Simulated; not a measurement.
# C2H6Si2: trial inputs and their diagnosis

Aim: try 3 inputs for C2H6Si2 as typed, read how each ends, and find what has to change.

The runs use an electronic-structure code, Gaussian basis; the settings change from run to run.

### 1 The relaxed structure

An earlier PBE0-D4 in a triple-zeta def2 set relaxation fixed the geometry.

10 atoms, charge 0, spin multiplicity 1.

Atoms are counted from 1 here; the program's logs count them from 0.

Bond lengths: Si1–C2 1.845 Å, Si1–H5 1.488 Å, Si1–H6 1.486 Å, Si1–H7 1.486 Å, C2–C3 1.336 Å, C2–Si4 1.828 Å, C3–Si4 1.799 Å, C3–H8 1.084 Å, Si4–H9 1.481 Å, Si4–H10 1.481 Å. Angles: C2–Si1–H5 111.4°, C2–Si1–H6 109.1°, C2–Si1–H7 109.1°, H5–Si1–H6 109.3°, H5–Si1–H7 109.3°, H6–Si1–H7 108.6°, Si1–C2–C3 139.4°, Si1–C2–Si4 153.3°, C3–C2–Si4 67.2°, C2–C3–Si4 69.5°, C2–C3–H8 134.5°, Si4–C3–H8 156.0°, C2–Si4–C3 43.2°, C2–Si4–H9 121.0°, C2–Si4–H10 121.0°, C3–Si4–H9 121.4°, C3–Si4–H10 121.4°, H9–Si4–H10 112.3°.

### 2 Try 1

Input file in.yaml:

```yaml
crystal:
  periodic: [false, false, false]
  atoms:
    - {symbol: Si, position_ang: [-1.110544, 1.026528, -0.896353]}
    - {symbol: C, position_ang: [0.007291, -0.129135, 0.009389]}
    - {symbol: C, position_ang: [0.153353, -1.439791, 0.224313]}
    - {symbol: Si, position_ang: [1.438661, -0.515072, 1.079341]}
    - {symbol: H, position_ang: [-2.185666, 0.289354, -1.613982]}
    - {symbol: H, position_ang: [-1.725628, 1.969180, 0.073856]}
    - {symbol: H, position_ang: [-0.312594, 1.807466, -1.876981]}
    - {symbol: H, position_ang: [-0.385121, -2.325702, -0.092225]}
    - {symbol: H, position_ang: [1.381328, -0.284395, 2.541237]}
    - {symbol: H, position_ang: [2.822020, -0.449632, 0.554305]}
basis:
  gaussian: {orbitals: ANO-RCC-VTZP}
hamiltonian: {xc: {name: PBE-QIDH}}
kpoints: {mp_grid: {grid: [2, 2, 2]}}
output: {forces: true}
```

The run is started by

```
dft run in.yaml --threads 2 --pin off --events-out ev --progress --plain --max-ram 4352MiB
```

Output:

```text
Error: invalid value for `basis.gaussian`: such a run doesn't read kpoints; remove what it names
```

Run time: 0.05 s. Hardware: 2 threads of Arm Neoverse V2, shared host.

**Diagnosis.** The program refused the input. The input holds a key that doesn't belong there. 

### 3 Try 2

Input file in.yaml:

```yaml
crystal:
  periodic: [false, false, false]
  atoms:
    - {symbol: Si, position_ang: [-1.110544, 1.026528, -0.896353]}
    - {symbol: C, position_ang: [0.007291, -0.129135, 0.009389]}
    - {symbol: C, position_ang: [0.153353, -1.439791, 0.224313]}
    - {symbol: Si, position_ang: [1.438661, -0.515072, 1.079341]}
    - {symbol: H, position_ang: [-2.185666, 0.289354, -1.613982]}
    - {symbol: H, position_ang: [-1.725628, 1.969180, 0.073856]}
    - {symbol: H, position_ang: [-0.312594, 1.807466, -1.876981]}
    - {symbol: H, position_ang: [-0.385121, -2.325702, -0.092225]}
    - {symbol: H, position_ang: [1.381328, -0.284395, 2.541237]}
    - {symbol: H, position_ang: [2.822020, -0.449632, 0.554305]}
basis:
  gaussian: {orbitals: def2-TZVPP, final_grid: {core_spheres: 20, valence_spheres: 16, degree: 47}}
hamiltonian: {xc: {name: PBE0}, dispersion: rvv10}
```

Same command.

Output:

```text
Error: inconsistent input (hamiltonian.dispersion, hamiltonian.xc): `dispersion: rvv10` has no transferable b for PBE exchange — Sabatini et al. (2013) fitted b=6.3 to rPW86, and the PBE refits of Peng & Perdew (2017) are task-dependent (b=6.6 S22 / b=10.0 layered). Use `xc: {exchange: rpw86, correlation: pbe}` for the original rVV10 or `xc: r2scan` for the r²SCAN+rVV10 pairing
```

Run time: 0.05 s. Hardware: 2 threads of Arm Neoverse V2, shared host.

What is wrong: The program refused the input. The dispersion term doesn't go with the functional. Cure: leave the dispersion key out, or pick one that has parameters for this functional.

### 4 Try 3

Input file in.yaml:

```yaml
crystal:
  periodic: [false, false, false]
  atoms:
    - {symbol: Si, position_ang: [-1.110544, 1.026528, -0.896353]}
    - {symbol: C, position_ang: [0.007291, -0.129135, 0.009389]}
    - {symbol: C, position_ang: [0.153353, -1.439791, 0.224313]}
    - {symbol: Si, position_ang: [1.438661, -0.515072, 1.079341]}
    - {symbol: H, position_ang: [-2.185666, 0.289354, -1.613982]}
    - {symbol: H, position_ang: [-1.725628, 1.969180, 0.073856]}
    - {symbol: H, position_ang: [-0.312594, 1.807466, -1.876981]}
    - {symbol: H, position_ang: [-0.385121, -2.325702, -0.092225]}
    - {symbol: H, position_ang: [1.381328, -0.284395, 2.541237]}
    - {symbol: H, position_ang: [2.822020, -0.449632, 0.554305]}
basis:
  gaussian: {orbitals: ANO-RCC-VTZP}
hamiltonian: {xc: {name: HF}}
correlation: {method: mp2, frozen_orbitals: {Si: 0}}
accuracy: high
```

The command is unchanged.

Output:

```text
Functional definition: HF
  name "HF"
  cite "Fock, Z. Phys. 61, 126 (1930) doi:10.1007/BF01340294"
  parent pbe
  exchange = exact_x
  correlation = 0
Error: "frozen_orbitals" has no count for C
```

Wall time 0.05 s (2 threads of Arm Neoverse V2, shared host).

Diagnosis: The program refused the input. Frozen orbitals are typed for one element alone, and the program wants a count for each. Fix: leave frozen_orbitals out, or give every element a count that its core really has.

### 5 Summary

```
try                  level    ended                                                                                    cause    time
  1  PBE-QIDH/ANO-RCC-VTZP  refused                                          the input holds a key that doesn't belong there  0.05 s
  2        PBE0/def2-TZVPP  refused                                       the dispersion term doesn't go with the functional  0.05 s
  3       MP2/ANO-RCC-VTZP  refused  frozen orbitals are typed for one element alone, and the program wants a count for each  0.05 s
```

**Reading.** 3 refused. A refusal costs next to no computing time.
